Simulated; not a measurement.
# Ti3GeC2: a trial structure relaxed

Where does Ti3GeC2 go from the start given, ZrCo3B2 type (P6/mmm, No. 191)?

Program: an electronic-structure code. Level of theory: DFT PBEsol, scalar-relativistic, plane waves, PAW. These are calculated values, not measurements.

## Step 1: Starting point

It takes space group P6/mmm (No. 191, hexagonal). The conventional cell has a = 5.132 Å, b = 5.132 Å, c = 3.211 Å, α = 90.00°, β = 90.00°, γ = 120.00°. Around Ti (site symmetry mmm) lie 4 C at 2.18 Å. Around Ge (site symmetry 6/mmm) lie 6 C at 2.96 Å and 12 Ti at 3.03 Å and 2 Ge at 3.21 Å. 

Structure file:

```
CELL_PARAMETERS angstrom
5.13173 0.00000 0.00000
-2.56586 4.44421 0.00000
0.00000 0.00000 3.21116
ATOMIC_POSITIONS crystal
Ti 0.50000 0.00000 0.50000
Ti 0.50000 0.50000 0.50000
Ti 0.00000 0.50000 0.50000
Ge 0.00000 0.00000 0.00000
C 0.33333 0.66667 0.00000
C 0.66667 0.33333 0.00000
```

This is candidate A: ZrCo3B2 type (P6/mmm, No. 191).

## Step 2: A first look at the start (candidate A)

input.yaml reads:

```yaml
crystal:
  lattice:
    - [5.1317273244, 0.0, 0.0]
    - [-2.5658636622, 4.4442062282, 0.0]
    - [0.0, 0.0, 3.2111553336]
  atoms:
    - { symbol: Ti, position: [0.5, 0.0, 0.5] }
    - { symbol: Ti, position: [0.5, 0.5, 0.5] }
    - { symbol: Ti, position: [0.0, 0.5, 0.5] }
    - { symbol: Ge, position: [0.0, 0.0, 0.0] }
    - { symbol: C, position: [0.3333333333, 0.6666666667, 0.0] }
    - { symbol: C, position: [0.6666666667, 0.3333333333, 0.0] }
basis:
  ecutwfc: 420
kpoints:
  mp_grid: { grid: [6, 6, 6] }
hamiltonian:
  xc: pbesol
scf:
  occupations: { method: gaussian, width: 0.1 }
  lower_state_search: "off"
output:
  forces: true
  stress: true
  eigenvalues: true
```

Command:

```bash
> dft run input.yaml --threads 1 --pin off --max-ram 2560MiB --backend cpu --events-out ev --progress --plain --runs-dir out
```

Log, shortened:

```text
Warning: RAYON_NUM_THREADS=1 ignored (pool sized by the plan → 1); use --threads N
[...]
Pseudopotentials: kind: paw
Pseudopotential: Ti, paw, valence charge 12, recommended cutoff 420 eV (normal), Ti.paw
Pseudopotential: Ge, paw, valence charge 14, recommended cutoff 420 eV (normal), Ge.paw
Pseudopotential: C, paw, valence charge 4, recommended cutoff 420 eV (normal), C.paw
Functional definition: PBEsol
[...]
Crystal: 6 atoms, lattice volume = 73.235 Å³
Basis set: ecut = 420 eV, 1433 PW (Γ), exchange–correlation on 72×72×48 points (8 copies of the dense FFT grid, shifted against one another)
Bands: 35, of which v1, the nominal top of the filled ones, is band 29 counted from 1 (28 counted from 0)
[...]
SCF converged after 8 iterations
Free energy (F): -12169.319447 eV
[...]
E sigma→0 (E₀):  -12169.310531 eV
Entropy (-TS):   -0.017833 eV (-2.972 meV/atom)
Fermi energy:    14.281168 eV
[...]
--- Forces (eV/Å), atoms counted from 1 ---
  atom   1  Ti     0.00000000    -0.00000000     0.00000000
  atom   2  Ti     0.00000000     0.00000000     0.00000000
  atom   3  Ti     0.00000000    -0.00000000     0.00000000
  atom   4  Ge     0.00000000    -0.00000000     0.00000000
  atom   5  C      0.00000000    -0.00000000     0.00000000
  atom   6  C     -0.00000000     0.00000000     0.00000000
[...]
--- Stress (GPa, compression-positive) ---
       19.018076       0.000000      -0.000000
       -0.000000      19.018076       0.000000
       -0.000000       0.000000     -24.066918
  P = ⅓ Tr σ = 4.6564 GPa (46.564 kbar)
--- Band table (eV; the first three rows and the last of 28) ---
[...]
```

Run time: 4.3 s. Hardware: 1 thread of Arm Neoverse V2, shared host; peak memory 0.37 GiB.

The probe gives pressure 4.7 GPa, largest force 0.00 eV/Å, gap on this mesh none (metal). Stress or forces are large, so a loose relaxation on a coarse mesh comes first.

(Continued in part 2 of 3.)
